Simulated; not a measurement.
# Cd2SnO3: further runs on a relaxed guess, part 2 of 4

This session takes a relaxed cell of Cd2SnO3 and sets out to see whether it has a gap, which orbitals make up the states near it and how charge is shared, tighten the relaxation and test it by its phonons.

DFT PBE, scalar-relativistic, plane waves, PAW. The steps go on from the part before.

## 3. Variant: ecutwfc 51.4 Ry, scf.algorithm direct_min

Input file input.yaml:

```yaml
crystal:
  lattice:
    - [3.2954140181, 0.0, 0.0]
    - [0.0, 3.2954140181, 0.0]
    - [0.0, 0.0, 8.3407078129]
  atoms:
    - { symbol: Cd, position: [0.0, 0.0, 0.9060184965] }
    - { symbol: Cd, position: [0.5, 0.5, 0.570836557] }
    - { symbol: Sn, position: [0.5, 0.5, 0.2232184958] }
    - { symbol: O, position: [0.0, 0.0, 0.6410892276] }
    - { symbol: O, position: [0.0, 0.0, 0.1863021111] }
    - { symbol: O, position: [0.5, 0.5, 0.9725351221] }
basis:
  ecutwfc: "51.4 Ry"
kpoints:
  mp_grid: { grid: [12, 12, 6] }
hamiltonian:
  xc: pbe
scf:
  occupations: { method: gaussian, width: 0.1 }
  algorithm: direct_min
output:
  forces: true
  eigenvalues: true
  stress: true
```

Started as:

```
$ dft run input.yaml --threads 1 --pin off --max-ram 2560MiB --backend cpu --events-out ev --progress --plain --runs-dir out
```

The program printed:

```text
Warning: RAYON_NUM_THREADS=1 ignored (pool sized by the plan → 1); use --threads N
Engine: dft, x86_64-unknown-linux-gnu
Pseudopotentials: kind: paw
Pseudopotential: Cd, paw, valence charge 20, recommended cutoff 420 eV (normal), Cd.paw
Pseudopotential: Sn, paw, valence charge 14, recommended cutoff 420 eV (normal), Sn.paw
Pseudopotential: O, paw, valence charge 6, recommended cutoff 420 eV (normal), O.paw
Functional definition: PBE
  parameter kappa = 0.804
  parameter beta = 0.06672455060314922
  exchange = pbe_x(kappa = kappa, mu = beta*pi^2/3)
  correlation = pbe_c(beta = beta)
Crystal: 6 atoms, lattice volume = 90.578 Å³
Basis set: ecut = 699.3326265218916 eV, 3763 PW (Γ), exchange–correlation on 60×60×144 points (8 copies of the dense FFT grid, shifted against one another)
Bands: 44, of which v1, the nominal top of the filled ones, is band 36 counted from 1 (35 counted from 0)
Symmetry: 8 space group operations
Space group: P4mm (ITA 99), of the structure as read, at distance tolerance 4.5e-5 Å
k-points: 112 of 864 (time reversal used)
Non-local potential: Cd, projectors of the file, l = 0: 3, l = 1: 2, l = 2: 2, l = 3: 1
Non-local potential: Sn, projectors of the file, l = 0: 2, l = 1: 2, l = 2: 2, l = 3: 2
Non-local potential: O, projectors of the file, l = 0: 2, l = 1: 2, l = 2: 1
PAW form: soft (Blöchl's): semilocal exchange-correlation on the pseudo side does not see the compensation charge
PAW one-centre angular grid: Cd, 590 points (default); XC on 64 Gauss nodes
PAW one-centre angular grid: Sn, 590 points (default); XC on 64 Gauss nodes
PAW one-centre angular grid: O, 110 points (default); XC on 64 Gauss nodes
Initial density: superposition of atomic densities (neutral atoms: chi_scale 0, normalization atom), corrected by the library's trained network
Initial wavefunctions: pseudopotential atomic-orbital guess
Functional: x = pbe(κ = 0.804, μ = 0.2195149727645171), c = pbe(β = 0.06672455060314922)
SCF iter   1: F=—  HF=-24234.164314 eV  |F-HF|=—  |Δ(HF+E_count)|=         —  Δρ=3.73e-3  dr2=1.83e-2  ethr=1.77e-3  ⟨swp⟩=10.4  Hψ=21921  notcnv=0
preconditioner: auto → LDOS  [metal: Δε(μ)=0.091 eV  Ē_g=15.249 eV  σ=0.100 eV  W_gap=0.45  n_scr=26 (ndim 8)  ℏωp=29.2 eV  f_vac=0.030  D(μ)=0.52/eV (n_scr^D=2)  β→1.0]
SCF iter   2: F=—  HF=-24234.162270 eV  |F-HF|=—  |Δ(HF+E_count)|=   2.04e-3  Δρ=1.71e-3  dr2=4.35e-3  ethr=2.54e-5  ⟨swp⟩=4.7  Hψ=13313  notcnv=0  defer=98
SCF iter   3: F=—  HF=-24234.161060 eV  |F-HF|=—  |Δ(HF+E_count)|=   1.21e-3  Δρ=7.86e-4  dr2=8.29e-4  ethr=6.04e-6  ⟨swp⟩=3.1  Hψ=9327  notcnv=0  defer=27
iter 4 solved again at ethr=9.43e-8 eV; its pass at ethr=1.15e-6 eV (dr2=6.79e-5 eV) is discarded
SCF iter   4: F=—  HF=-24234.160922 eV  |F-HF|=—  |Δ(HF+E_count)|=   1.39e-4  Δρ=2.49e-4  dr2=7.20e-5  ethr=9.43e-8  ⟨swp⟩=3.8  Hψ=19899  notcnv=0  defer=4
SCF iter   5: F=—  HF=-24234.160905 eV  |F-HF|=—  |Δ(HF+E_count)|=   1.70e-5  Δρ=4.06e-5  dr2=2.60e-6  ethr=9.43e-8  ⟨swp⟩=2.1  Hψ=8993  notcnv=0  defer=5
SCF iter   6: F=-24234.160904 eV  HF=-24234.160904 eV  |F-HF|=2.47e-8  |Δ(HF+E_count)|=   4.38e-7  Δρ=6.60e-6  dr2=2.76e-8  ethr=3.62e-9  ⟨swp⟩=3.1  Hψ=9649  notcnv=0  defer=3
SCF 1 converged in 6 iterations: F = -24234.160904 eV  dr2 = 2.76e-8
  Residual-converged pass: ⟨swp⟩=4.0  Hψ=13772  notcnv=0  max |occ|·‖R‖ = 6.6e-6 eV (tolerance 6.7e-6 eV)  dr2=3.29e-8  dr2_onsite=2.91e-9  max |Δocc| = 3.0e-9
SCF converged after 6 iterations
Stability not checked: this state was not tested for a lower state beside it, because a direct minimisation reached the state, and no test of it is asked (direct_minimisation; see scf.lower_state_search)
Free energy (F): -24234.160904 eV
Harris-Foulkes:  -24234.160904 eV  (|F-HF|=2.47e-8)
Internal energy: -24234.158660 eV  (E = F + TS)
E sigma→0 (E₀):  -24234.159782 eV
Entropy (-TS):   -0.002244 eV (-0.374 meV/atom)
Fermi energy:    10.755403 eV
--- Per-component energies (eV) ---
  E_band       = -889.335986
  E_kinetic    = 1718.094631
  E_local      = -8275.612316  (includes V_loc(G=0)·N_el)
  E_nonlocal   = 183.042909
  E_hartree    = 3927.151313
  E_xc         = -955.489158
  E_vxc        = -819.406266  (∫ρ·V_xc dr)
  E_paw        = -12781.238092  (= ΣΔE_a)
  E_vpaw       = -1549.750920  (= ΣTr[D̂ρ^β])
  E_aug_tail   = 0.000724  (compensation charges beyond the density's cutoff)
  E_ewald      = -8050.108670
  E_smearing   = -0.002244  (= −TS)
  E_closure    = -0.000000  (closes the sum)
  Σ components = -24234.160904   (vs F -24234.160904, Δ=0.00e0)
--- Forces (eV/Å), atoms counted from 1 ---
  atom   1  Cd     0.00000000     0.00000000     0.00080907
  atom   2  Cd    -0.00000000     0.00000000     0.00117774
  atom   3  Sn     0.00000000     0.00000000    -0.00476942
  atom   4  O     -0.00000000     0.00000000    -0.00107676
  atom   5  O      0.00000000     0.00000000     0.00790725
  atom   6  O      0.00000000     0.00000000    -0.00389049
  max |Σ_I F_I| component: 1.57e-4 eV/Å
--- Stress (GPa, compression-positive) ---
       -0.052277       0.000000       0.000000
        0.000000      -0.052277       0.000000
       -0.000000       0.000000       0.023752
  P = ⅓ Tr σ = -0.0269 GPa (-0.269 kbar)
--- Band table (eV; the first three rows and the last of 112) ---
  k-point 0: bands = ["-90.6285", "-90.0129", "-51.7811", "-51.6630", "-51.6630", "-51.1207", "-51.1207", "-51.0689", "-10.2096", "-10.1554", "-9.9296", "-9.8467", "-9.8467", "-7.6560", "-6.3918", "-6.0071", "3.0317", "3.0512", "3.4361", "3.4361", "3.4584", "3.4936", "3.7275", "3.9761", "3.9761", "4.1687", "4.6798", "6.8937", "7.3276", "7.3276", "7.9465", "8.4407", "8.7958", "8.7958", "9.1150", "9.1150", "11.5731", "13.3960", "15.0886", "19.0119", "19.1787", "19.8292", "19.8292", "21.9769"]
  k-point 1: bands = ["-90.6285", "-90.0129", "-51.7811", "-51.6630", "-51.6630", "-51.1207", "-51.1207", "-51.0689", "-10.2096", "-10.1554", "-9.9296", "-9.8467", "-9.8467", "-7.6551", "-6.3952", "-6.0053", "3.0254", "3.0317", "3.4373", "3.4373", "3.4584", "3.5383", "3.7275", "3.9742", "3.9742", "4.1687", "4.7211", "6.6565", "7.3315", "7.3315", "7.9946", "8.6846", "8.7883", "8.7883", "9.1190", "9.1190", "11.2697", "13.6545", "15.0915", "19.0431", "19.1791", "19.8251", "19.8251", "21.6054"]
  k-point 2: bands = ["-90.6285", "-90.0129", "-51.7811", "-51.6630", "-51.6630", "-51.1207", "-51.1207", "-51.0689", "-10.2095", "-10.1554", "-9.9296", "-9.8467", "-9.8467", "-7.6532", "-6.4019", "-6.0017", "2.9841", "3.0317", "3.4397", "3.4397", "3.4584", "3.6164", "3.7275", "3.9704", "3.9704", "4.1687", "4.8279", "6.2696", "7.3394", "7.3394", "8.0229", "8.7736", "8.7736", "9.1266", "9.1266", "9.2374", "10.6602", "14.0832", "15.0857", "19.1444", "19.1798", "19.8170", "19.8170", "20.9456"]
  k-point 111: bands = ["-90.6278", "-90.0121", "-51.7798", "-51.6714", "-51.6714", "-51.1293", "-51.1293", "-51.0676", "-10.4266", "-9.9966", "-9.9016", "-9.9016", "-9.8847", "-6.2304", "-6.0473", "-5.9204", "3.0828", "3.0828", "3.3426", "3.4695", "3.5027", "3.5027", "3.9426", "4.0060", "4.2310", "4.3971", "5.3306", "5.3306", "6.5618", "7.2019", "7.2019", "8.0768", "8.0768", "8.2454", "9.0601", "9.4156", "13.2866", "15.6634", "15.6634", "16.0192", "17.3264", "18.4815", "18.4815", "19.0967"]
```

It took 3.7 min on 1 thread of Intel Xeon at 2.70GHz, shared host; peak memory 1.8 GiB.

```
    run     ending  energy change  pressure (GPa)  gap (eV)  force (eV/Å)  cycles     time
 step 2  converged              0             0.0      0.00          0.01       7  3.1 min
variant  converged  -4.5 meV/atom             0.0      0.00          0.01       6  3.7 min
```

Changing the cutoff and solver moves the energy by -4.5 meV/atom. More plane waves (699.333 against 420 eV) lower the energy, so the reference carries about that much basis error.

(Part 2 of 4 ends here.)
